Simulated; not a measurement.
**BeP2O6: checks on the settings of a gradient run**

Aim: follow the field gradients at the nuclei of BeP2O6 through further changes. The cell is a COD entry. Its positions were relaxed in an earlier run. Planned: a check of algorithm with beta with ndim; a check of dr2_threshold with ecutwfc.

Computed with an electronic-structure code (DFT, PBE, plane-wave PAW, default files, scalar-relativistic, as far as a step names no other, unless a step's input says otherwise).

1 further run of the same task is left out (it didn't finish).

**1. Starting point**

The structure is orthorhombic, space group C222_1 (No. 20). The conventional cell has a = 9.968 Å, b = 10.080 Å, c = 8.692 Å, α = 90.00°, β = 90.00°, γ = 90.00°. Be (site symmetry 1) is surrounded by 4 O at 1.57 to 1.62 Å. Around P (site symmetry 1) lie 4 O at 1.48 to 1.60 Å. P (site symmetry 2) is surrounded by 4 O at 1.49 to 1.59 Å. P (site symmetry 2) is surrounded by 4 O at 1.49 to 1.60 Å. O (site symmetry 1) is surrounded by 1 P at 1.48 Å and 1 Be at 1.57 Å. O (site symmetry 1) is surrounded by 1 P at 1.49 Å and 1 Be at 1.62 Å. O (site symmetry 1) has 2 P at 1.59 Å as nearest neighbours. O (site symmetry 1) has 2 P at 1.60 Å as nearest neighbours. Only part of the 10 independent sites is listed.

Coordinates:

```cif
data_structure
_symmetry_space_group_name_H-M 'C222_1'
_symmetry_Int_Tables_number 20
_cell_length_a 9.9680
_cell_length_b 10.0800
_cell_length_c 8.6920
_cell_angle_alpha 90.000
_cell_angle_beta 90.000
_cell_angle_gamma 90.000
_cell_volume 873.35
loop_
_atom_site_label
_atom_site_type_symbol
_atom_site_symmetry_multiplicity
_atom_site_Wyckoff_symbol
_atom_site_fract_x
_atom_site_fract_y
_atom_site_fract_z
_atom_site_occupancy
Be1 Be 8 c 0.59417 0.77038 0.98309 1
P1 P 8 c 0.22390 0.11725 0.23938 1
P2 P 4 b 0.50000 0.57131 0.75000 1
P3 P 4 a 0.40225 0.00000 0.00000 1
O1 O 8 c 0.30509 0.15563 0.37448 1
O2 O 8 c 0.66893 0.72498 0.13975 1
O3 O 8 c 0.11064 0.02757 0.31430 1
O4 O 8 c 0.30298 0.00621 0.14390 1
O5 O 8 c 0.54344 0.64183 0.89191 1
O6 O 8 c 0.47325 0.12897 0.97826 1
```

The earlier run gave: gap on the mesh 6.02 eV, largest force 0.014 eV/Å, pressure 5.0 GPa.

Like atoms gathered into sites:

| site | atoms | first shell | V_zz (10²¹ V/m²) | η | C_Q (MHz) |
| --- | --- | --- | --- | --- | --- |
| Be | 1, 2, 3, 4 | 4 O at 1.57–1.62 Å | 0.077 | 0.36 | 0.099 (⁹Be) |
| P5 | 5, 6, 7, 8 | 4 O at 1.48–1.60 Å | -5.96 | 0.55 | – |
| P9 | 9, 10 | 4 O at 1.49–1.59 Å | -5.12 | 0.77 | – |
| P11 | 11, 12 | 4 O at 1.49–1.60 Å | -5.78 | 0.65 | – |
| O13 | 13, 14, 15, 16 | 1 P at 1.48 Å, 1 Be at 1.57 Å, angle 163° | 10.29 | 0.12 | -6.37 (¹⁷O) |
| O17 | 17, 18, 19, 20 | 1 P at 1.49 Å, 1 Be at 1.62 Å, angle 150° | 10.09 | 0.04 | -6.24 (¹⁷O) |
| O21 | 21, 22, 23, 24 | 2 P at 1.59 Å, angle 135° | 13.21 | 0.37 | -8.17 (¹⁷O) |
| O25 | 25, 26, 27, 28 | 2 P at 1.60 Å, angle 138° | 13.91 | 0.30 | -8.61 (¹⁷O) |
| O29 | 29, 30, 31, 32 | 1 P at 1.49 Å, 1 Be at 1.60 Å, angle 153° | 10.24 | 0.16 | -6.33 (¹⁷O) |
| O33 | 33, 34, 35, 36 | 1 P at 1.49 Å, 1 Be at 1.61 Å, angle 151° | 10.38 | 0.04 | -6.42 (¹⁷O) |

Conventions: |V_zz| ≥ |V_yy| ≥ |V_xx|, η = (V_xx − V_yy)/V_zz, C_Q = eQV_zz/h. Nuclear quadrupole moments: year-2017 set (Pyykkö). A dash under C_Q marks elements without a common quadrupolar isotope.

**2. Settings changed: scf.mixing.algorithm = msr1, scf.mixing.beta = 0.7, scf.mixing.ndim = 8**

input.yaml reads:

```yaml
crystal:
  lattice:
    - [4.984, -5.04, 0.0]
    - [4.984, 5.04, 0.0]
    - [0.0, 0.0, 8.692]
  atoms:
    - { symbol: Be, position: [0.8237957878, 0.364549093, 0.9830945685] }
    - { symbol: Be, position: [0.1762042122, 0.635450907, 0.4830945685] }
    - { symbol: Be, position: [0.364549093, 0.8237957878, 0.0169054315] }
    - { symbol: Be, position: [0.635450907, 0.1762042122, 0.5169054315] }
    - { symbol: P, position: [0.1066533502, 0.3411496613, 0.2393800889] }
    - { symbol: P, position: [0.8933466498, 0.6588503387, 0.7393800889] }
    - { symbol: P, position: [0.3411496613, 0.1066533502, 0.7606199111] }
    - { symbol: P, position: [0.6588503387, 0.8933466498, 0.2606199111] }
    - { symbol: P, position: [0.9286914572, 0.0713085428, 0.75] }
    - { symbol: P, position: [0.0713085428, 0.9286914572, 0.25] }
    - { symbol: P, position: [0.4022490961, 0.4022490961, 0.0] }
    - { symbol: P, position: [0.5977509039, 0.5977509039, 0.5] }
    - { symbol: O, position: [0.1494574874, 0.4607168313, 0.3744792844] }
    - { symbol: O, position: [0.8505425126, 0.5392831687, 0.8744792844] }
    - { symbol: O, position: [0.4607168313, 0.1494574874, 0.6255207156] }
    - { symbol: O, position: [0.5392831687, 0.8505425126, 0.1255207156] }
    - { symbol: O, position: [0.9439553188, 0.3939057458, 0.1397502504] }
    - { symbol: O, position: [0.0560446812, 0.6060942542, 0.6397502504] }
    - { symbol: O, position: [0.3939057458, 0.9439553188, 0.8602497496] }
    - { symbol: O, position: [0.6060942542, 0.0560446812, 0.3602497496] }
    - { symbol: O, position: [0.0830639873, 0.138206541, 0.3142995517] }
    - { symbol: O, position: [0.9169360127, 0.861793459, 0.8142995517] }
    - { symbol: O, position: [0.138206541, 0.0830639873, 0.6857004483] }
    - { symbol: O, position: [0.861793459, 0.9169360127, 0.1857004483] }
    - { symbol: O, position: [0.296774668, 0.3091851247, 0.1438970212] }
    - { symbol: O, position: [0.703225332, 0.6908148753, 0.6438970212] }
    - { symbol: O, position: [0.3091851247, 0.296774668, 0.8561029788] }
    - { symbol: O, position: [0.6908148753, 0.703225332, 0.3561029788] }
    - { symbol: O, position: [0.9016072881, 0.1852637471, 0.8919106176] }
    - { symbol: O, position: [0.0983927119, 0.8147362529, 0.3919106176] }
    - { symbol: O, position: [0.1852637471, 0.9016072881, 0.1080893824] }
    - { symbol: O, position: [0.8147362529, 0.0983927119, 0.6080893824] }
    - { symbol: O, position: [0.3442819753, 0.6022279279, 0.9782630026] }
    - { symbol: O, position: [0.6557180247, 0.3977720721, 0.4782630026] }
    - { symbol: O, position: [0.6022279279, 0.3442819753, 0.0217369974] }
    - { symbol: O, position: [0.3977720721, 0.6557180247, 0.5217369974] }
kpoints:
  mp_grid: { grid: [3, 3, 3] }
scf:
  occupations: { method: fermi_dirac, width: 0.02 }
  mixing: { algorithm: msr1, beta: 0.7, ndim: 8 }
hamiltonian:
  xc: pbe
  pseudopotentials: { kind: paw }
output:
  forces: true
  stress: true
  populations: true
  efg:
    quadrupole_moments_barn: { Be: 0.05288, O: -0.02558 }
    contact_densities: true
```

On the command line:

```
> dft run input.yaml --threads 1 --pin off --max-ram 3072MiB --backend cpu --events-out ev --progress --plain --runs-dir out
```

Output:

```text
Warning: RAYON_NUM_THREADS=1 ignored (pool sized by the plan → 1); use --threads N
Engine: dft, x86_64-unknown-linux-gnu
Pseudopotentials: kind: paw
Pseudopotential: Be, paw, valence charge 2, recommended cutoff 420 eV (normal), Be.paw
Pseudopotential: P, paw, valence charge 5, recommended cutoff 420 eV (normal), P.paw
Pseudopotential: O, paw, valence charge 6, recommended cutoff 420 eV (normal), O.paw
Functional definition: PBE
  parameter kappa = 0.804
  parameter beta = 0.06672455060314922
  exchange = pbe_x(kappa = kappa, mu = beta*pi^2/3)
  correlation = pbe_c(beta = beta)
Crystal: 36 atoms, lattice volume = 436.675 Å³
Basis set: ecut = 420 eV, 8541 PW (Γ), exchange–correlation on 96×96×120 points (8 copies of the dense FFT grid, shifted against one another)
Bands: 132, of which v1, the nominal top of the filled ones, is band 96 counted from 1 (95 counted from 0)
Symmetry: 4 space group operations
Space group: C2221 (ITA 20), of the structure as read, at distance tolerance 7.6e-5 Å
k-points: 8 of 27 (time reversal used)
Non-local potential: Be, projectors of the file, l = 0: 2, l = 1: 2, l = 2: 1
Non-local potential: P, projectors of the file, l = 0: 2, l = 1: 2, l = 2: 2
Non-local potential: O, projectors of the file, l = 0: 2, l = 1: 2, l = 2: 1
PAW form: soft (Blöchl's): semilocal exchange-correlation on the pseudo side does not see the compensation charge
PAW one-centre angular grid: Be, 110 points (default); XC on 64 Gauss nodes
PAW one-centre angular grid: P, 110 points (default); XC on 64 Gauss nodes
PAW one-centre angular grid: O, 110 points (default); XC on 64 Gauss nodes
Initial density: superposition of atomic densities (neutral atoms: chi_scale 0, normalization atom), corrected by the library's trained network
Initial wavefunctions: pseudopotential atomic-orbital guess
Functional: x = pbe(κ = 0.804, μ = 0.2195149727645171), c = pbe(β = 0.06672455060314922)
SCF iter   1: F=—  HF=-20057.663941 eV  |F-HF|=—  |Δ(HF+E_count)|=         —  Δρ=2.29e-3  dr2=1.60e-2  ethr=1.77e-3  ⟨swp⟩=7.8  Hψ=5587  notcnv=0  defer=177
preconditioner: auto → Resta (q_TF=auto, 2.379 Å⁻¹)  ε∞=3.1  [insulator: Δε(μ)=6.013 eV  Ē_g=17.188 eV  σ=0.020 eV  W_gap=1.00  n_scr=98 (ndim 8)  ℏωp=24.6 eV  f_vac=0.168  D(μ)=0.00/eV (n_scr^D=0)  ε∞_Penn≈3.1]
SCF iter   2: F=—  HF=-20057.672832 eV  |F-HF|=—  |Δ(HF+E_count)|=   8.89e-3  Δρ=1.36e-3  dr2=4.71e-3  ethr=8.35e-6  ⟨swp⟩=3.6  Hψ=2440  notcnv=0  defer=241
SCF iter   3: F=—  HF=-20057.672872 eV  |F-HF|=—  |Δ(HF+E_count)|=   3.92e-5  Δρ=4.72e-4  dr2=7.48e-4  ethr=2.45e-6  ⟨swp⟩=2.0  Hψ=1531  notcnv=0  defer=241
SCF iter   4: F=—  HF=-20057.673160 eV  |F-HF|=—  |Δ(HF+E_count)|=   2.89e-4  Δρ=1.54e-4  dr2=1.06e-4  ethr=3.89e-7  ⟨swp⟩=2.4  Hψ=1398  notcnv=0  defer=241
SCF iter   5: F=—  HF=-20057.673205 eV  |F-HF|=—  |Δ(HF+E_count)|=   4.44e-5  Δρ=5.08e-5  dr2=1.12e-5  ethr=5.52e-8  ⟨swp⟩=2.1  Hψ=1388  notcnv=0  defer=241
SCF iter   6: F=—  HF=-20057.672971 eV  |F-HF|=—  |Δ(HF+E_count)|=   2.34e-4  Δρ=2.44e-5  dr2=2.19e-6  ethr=5.85e-9  ⟨swp⟩=2.0  Hψ=1549  notcnv=0  defer=241
SCF iter   7: F=-20057.672971 eV  HF=-20057.672971 eV  |F-HF|=3.10e-8  |Δ(HF+E_count)|=   1.43e-7  Δρ=4.57e-6  dr2=7.32e-8  ethr=5.21e-11  ⟨swp⟩=14.1  Hψ=7277  notcnv=0
SCF 1 converged in 7 iterations: F = -20057.672971 eV  dr2 = 7.32e-8
SCF converged after 7 iterations
Free energy (F): -20057.672971 eV
Harris-Foulkes:  -20057.672971 eV  (|F-HF|=3.10e-8)
Internal energy: -20057.672971 eV  (E = F + TS)
E sigma→0 (E₀):  -20057.672971 eV
Fermi energy:    5.292733 eV
--- Per-component energies (eV) ---
  E_band       = -1005.424139
  E_kinetic    = 4993.430281
  E_local      = -12813.106597  (includes V_loc(G=0)·N_el)
  E_nonlocal   = 1418.274887
  E_hartree    = 4598.140445
  E_xc         = -2359.937880
  E_vxc        = -2852.410287  (∫ρ·V_xc dr)
  E_paw        = -8606.933787  (= ΣΔE_a)
  E_vpaw       = -947.951902  (= ΣTr[D̂ρ^β])
  E_aug_tail   = 0.061125  (compensation charges beyond the density's cutoff)
  E_ewald      = -7287.601445
  E_smearing   = -0.000000  (= −TS)
  E_closure    = -0.000000  (closes the sum)
  Σ components = -20057.672971   (vs F -20057.672971, Δ=0.00e0)
--- Forces (eV/Å), atoms counted from 1 ---
  atom   1  Be     0.00033718    -0.00737275    -0.00255082
  atom   2  Be    -0.00033718     0.00737275    -0.00255082
  atom   3  Be     0.00033718     0.00737275     0.00255082
  atom   4  Be    -0.00033718    -0.00737275     0.00255082
  atom   5  P     -0.00536410    -0.01082401     0.00804529
  atom   6  P      0.00536410     0.01082401     0.00804529
  atom   7  P     -0.00536410     0.01082401    -0.00804529
  atom   8  P      0.00536410    -0.01082401    -0.00804529
  atom   9  P      0.00000000    -0.01156530     0.00000000
  atom  10  P      0.00000000     0.01156530     0.00000000
  atom  11  P      0.00661582     0.00000000     0.00000000
  atom  12  P     -0.00661582     0.00000000     0.00000000
  atom  13  O      0.00237847     0.00314737     0.00208437
  atom  14  O     -0.00237847    -0.00314737     0.00208437
  atom  15  O      0.00237847    -0.00314737    -0.00208437
  atom  16  O     -0.00237847     0.00314737    -0.00208437
  atom  17  O     -0.00203240     0.00209822    -0.00140115
  atom  18  O      0.00203240    -0.00209822    -0.00140115
  atom  19  O     -0.00203240    -0.00209822     0.00140115
  atom  20  O      0.00203240     0.00209822     0.00140115
  atom  21  O      0.00496819     0.00548477    -0.00379799
  atom  22  O     -0.00496819    -0.00548477    -0.00379799
  atom  23  O      0.00496819    -0.00548477     0.00379799
  atom  24  O     -0.00496819     0.00548477     0.00379799
  atom  25  O      0.00523863    -0.00410933    -0.00822255
  atom  26  O     -0.00523863     0.00410933    -0.00822255
  atom  27  O      0.00523863     0.00410933     0.00822255
  atom  28  O     -0.00523863    -0.00410933     0.00822255
  atom  29  O      0.00233288     0.00742760     0.00655098
  atom  30  O     -0.00233288    -0.00742760     0.00655098
  atom  31  O      0.00233288    -0.00742760    -0.00655098
  atom  32  O     -0.00233288     0.00742760    -0.00655098
  atom  33  O     -0.00436248    -0.00260615     0.00125874
  atom  34  O      0.00436248     0.00260615     0.00125874
  atom  35  O     -0.00436248     0.00260615    -0.00125874
  atom  36  O      0.00436248    -0.00260615    -0.00125874
  max |Σ_I F_I| component: 1.73e-18 eV/Å
--- Stress (GPa, compression-positive) ---
        7.553944       0.000000       0.000000
        0.000000       4.235158       0.000000
        0.000000       0.000000       3.313965
  P = ⅓ Tr σ = 5.0344 GPa (50.344 kbar)
--- PAW observables at the nuclei: V_zz in 10²¹ V/m², potentials from the cell's mean, atoms counted from 1 ---
  atom   1  Be V_zz =    +0.077353   η = 0.3608   by run symmetry: allowed   C_q = +0.0989 MHz
            electrostatic potential = -239.770462 V   contact ρ = 238.417790 e/Å³
  atom   2  Be V_zz =    +0.077353   η = 0.3608   by run symmetry: allowed   C_q = +0.0989 MHz
            electrostatic potential = -239.770462 V   contact ρ = 238.417790 e/Å³
  atom   3  Be V_zz =    +0.077353   η = 0.3608   by run symmetry: allowed   C_q = +0.0989 MHz
            electrostatic potential = -239.770462 V   contact ρ = 238.417790 e/Å³
  atom   4  Be V_zz =    +0.077353   η = 0.3608   by run symmetry: allowed   C_q = +0.0989 MHz
            electrostatic potential = -239.770462 V   contact ρ = 238.417790 e/Å³
  atom   5  P  V_zz =    -5.961662   η = 0.5489   by run symmetry: allowed
            electrostatic potential = -1486.446728 V   contact ρ = 16006.258863 e/Å³
  atom   6  P  V_zz =    -5.961662   η = 0.5489   by run symmetry: allowed
            electrostatic potential = -1486.446728 V   contact ρ = 16006.258863 e/Å³
  atom   7  P  V_zz =    -5.961662   η = 0.5489   by run symmetry: allowed
            electrostatic potential = -1486.446728 V   contact ρ = 16006.258863 e/Å³
  atom   8  P  V_zz =    -5.961662   η = 0.5489   by run symmetry: allowed
            electrostatic potential = -1486.446728 V   contact ρ = 16006.258863 e/Å³
  atom   9  P  V_zz =    -5.122770   η = 0.7739   by run symmetry: allowed
            electrostatic potential = -1486.481641 V   contact ρ = 16006.345000 e/Å³
  atom  10  P  V_zz =    -5.122770   η = 0.7739   by run symmetry: allowed
            electrostatic potential = -1486.481641 V   contact ρ = 16006.345000 e/Å³
  atom  11  P  V_zz =    -5.776043   η = 0.6499   by run symmetry: allowed
            electrostatic potential = -1486.295909 V   contact ρ = 16006.332492 e/Å³
  atom  12  P  V_zz =    -5.776043   η = 0.6499   by run symmetry: allowed
            electrostatic potential = -1486.295909 V   contact ρ = 16006.332492 e/Å³
  atom  13  O  V_zz =   +10.294608   η = 0.1188   by run symmetry: allowed   C_q = -6.3674 MHz
            electrostatic potential = -618.995597 V   contact ρ = 2154.475806 e/Å³
  atom  14  O  V_zz =   +10.294608   η = 0.1188   by run symmetry: allowed   C_q = -6.3674 MHz
            electrostatic potential = -618.995597 V   contact ρ = 2154.475806 e/Å³
  atom  15  O  V_zz =   +10.294608   η = 0.1188   by run symmetry: allowed   C_q = -6.3674 MHz
            electrostatic potential = -618.995597 V   contact ρ = 2154.475806 e/Å³
  atom  16  O  V_zz =   +10.294608   η = 0.1188   by run symmetry: allowed   C_q = -6.3674 MHz
            electrostatic potential = -618.995597 V   contact ρ = 2154.475806 e/Å³
  atom  17  O  V_zz =   +10.091268   η = 0.0428   by run symmetry: allowed   C_q = -6.2417 MHz
            electrostatic potential = -618.756541 V   contact ρ = 2155.166053 e/Å³
  atom  18  O  V_zz =   +10.091268   η = 0.0428   by run symmetry: allowed   C_q = -6.2417 MHz
            electrostatic potential = -618.756541 V   contact ρ = 2155.166053 e/Å³
  atom  19  O  V_zz =   +10.091268   η = 0.0428   by run symmetry: allowed   C_q = -6.2417 MHz
            electrostatic potential = -618.756541 V   contact ρ = 2155.166053 e/Å³
  atom  20  O  V_zz =   +10.091268   η = 0.0428   by run symmetry: allowed   C_q = -6.2417 MHz
            electrostatic potential = -618.756541 V   contact ρ = 2155.166053 e/Å³
  atom  21  O  V_zz =   +13.212078   η = 0.3714   by run symmetry: allowed   C_q = -8.1720 MHz
            electrostatic potential = -617.426069 V   contact ρ = 2155.077108 e/Å³
  atom  22  O  V_zz =   +13.212078   η = 0.3714   by run symmetry: allowed   C_q = -8.1720 MHz
            electrostatic potential = -617.426069 V   contact ρ = 2155.077108 e/Å³
  atom  23  O  V_zz =   +13.212078   η = 0.3714   by run symmetry: allowed   C_q = -8.1720 MHz
            electrostatic potential = -617.426069 V   contact ρ = 2155.077108 e/Å³
  atom  24  O  V_zz =   +13.212078   η = 0.3714   by run symmetry: allowed   C_q = -8.1720 MHz
            electrostatic potential = -617.426069 V   contact ρ = 2155.077108 e/Å³
  atom  25  O  V_zz =   +13.914714   η = 0.2989   by run symmetry: allowed   C_q = -8.6066 MHz
            electrostatic potential = -617.321853 V   contact ρ = 2154.796900 e/Å³
  atom  26  O  V_zz =   +13.914714   η = 0.2989   by run symmetry: allowed   C_q = -8.6066 MHz
            electrostatic potential = -617.321853 V   contact ρ = 2154.796900 e/Å³
  atom  27  O  V_zz =   +13.914714   η = 0.2989   by run symmetry: allowed   C_q = -8.6066 MHz
            electrostatic potential = -617.321853 V   contact ρ = 2154.796900 e/Å³
  atom  28  O  V_zz =   +13.914714   η = 0.2989   by run symmetry: allowed   C_q = -8.6066 MHz
            electrostatic potential = -617.321853 V   contact ρ = 2154.796900 e/Å³
  atom  29  O  V_zz =   +10.235368   η = 0.1619   by run symmetry: allowed   C_q = -6.3308 MHz
            electrostatic potential = -618.820066 V   contact ρ = 2154.929515 e/Å³
  atom  30  O  V_zz =   +10.235368   η = 0.1619   by run symmetry: allowed   C_q = -6.3308 MHz
            electrostatic potential = -618.820066 V   contact ρ = 2154.929515 e/Å³
  atom  31  O  V_zz =   +10.235368   η = 0.1619   by run symmetry: allowed   C_q = -6.3308 MHz
            electrostatic potential = -618.820066 V   contact ρ = 2154.929515 e/Å³
  atom  32  O  V_zz =   +10.235368   η = 0.1619   by run symmetry: allowed   C_q = -6.3308 MHz
            electrostatic potential = -618.820066 V   contact ρ = 2154.929515 e/Å³
  atom  33  O  V_zz =   +10.379241   η = 0.0362   by run symmetry: allowed   C_q = -6.4198 MHz
            electrostatic potential = -618.783631 V   contact ρ = 2154.997315 e/Å³
  atom  34  O  V_zz =   +10.379241   η = 0.0362   by run symmetry: allowed   C_q = -6.4198 MHz
            electrostatic potential = -618.783631 V   contact ρ = 2154.997315 e/Å³
  atom  35  O  V_zz =   +10.379241   η = 0.0362   by run symmetry: allowed   C_q = -6.4198 MHz
            electrostatic potential = -618.783631 V   contact ρ = 2154.997315 e/Å³
  atom  36  O  V_zz =   +10.379241   η = 0.0362   by run symmetry: allowed   C_q = -6.4198 MHz
            electrostatic potential = -618.783631 V   contact ρ = 2154.997315 e/Å³
--- Band table (eV; the first three rows and the last of 8) ---
[... 4 lines left out ...]
--- Löwdin populations: 36 sites ---
  site symbol       q [e]
     0     Be      0.4041
     1     Be      0.4041
     2     Be      0.4041
     3     Be      0.4041
     4      P      2.7650
     5      P      2.7650
     6      P      2.7650
     7      P      2.7650
     8      P      2.7685
     9      P      2.7685
    10      P      2.7715
    11      P      2.7715
    12      O      6.9302
    13      O      6.9302
    14      O      6.9302
    15      O      6.9302
    16      O      6.9120
    17      O      6.9120
    18      O      6.9120
    19      O      6.9120
    20      O      6.7285
    21      O      6.7285
    22      O      6.7285
    23      O      6.7285
    24      O      6.7400
    25      O      6.7400
    26      O      6.7400
    27      O      6.7400
    28      O      6.9197
    29      O      6.9197
    30      O      6.9197
    31      O      6.9197
    32      O      6.9134
    33      O      6.9134
    34      O      6.9134
    35      O      6.9134
  spilling = 0.019107 (of n_electrons = 192.000000)
```

Wall time 50 s (1 thread of an x86-64 CPU, shared host); peak memory 0.9 GiB.

The run ends with gap on the mesh 6.02 eV, largest force 0.015 eV/Å, pressure 5.0 GPa.

Beside the values of step 1 (V_zz in 10²¹ V/m²):

| site | atoms | V_zz, PBE relaxed | V_zz, new settings | η, PBE relaxed | η, new settings |
| --- | --- | --- | --- | --- | --- |
| Be | 1, 2, 3, … | 0.077 | 0.077 | 0.36 | 0.36 |
| P5 | 5, 6, 7, … | -5.96 | -5.96 | 0.55 | 0.55 |
| P9 | 9, 10 | -5.12 | -5.12 | 0.77 | 0.77 |
| P11 | 11, 12 | -5.78 | -5.78 | 0.65 | 0.65 |
| O13 | 13, 14, 15, … | 10.29 | 10.29 | 0.12 | 0.12 |
| O17 | 17, 18, 19, … | 10.09 | 10.09 | 0.04 | 0.04 |
| O21 | 21, 22, 23, … | 13.21 | 13.21 | 0.37 | 0.37 |
| O25 | 25, 26, 27, … | 13.91 | 13.91 | 0.30 | 0.30 |
| O29 | 29, 30, 31, … | 10.24 | 10.24 | 0.16 | 0.16 |
| O33 | 33, 34, 35, … | 10.38 | 10.38 | 0.04 | 0.04 |

The sizes of the gradients above 0.15 moved by less than 0.1 % at any site. The free energy stayed within 0.1 meV/atom.

(Continued in part 2 of 2.)
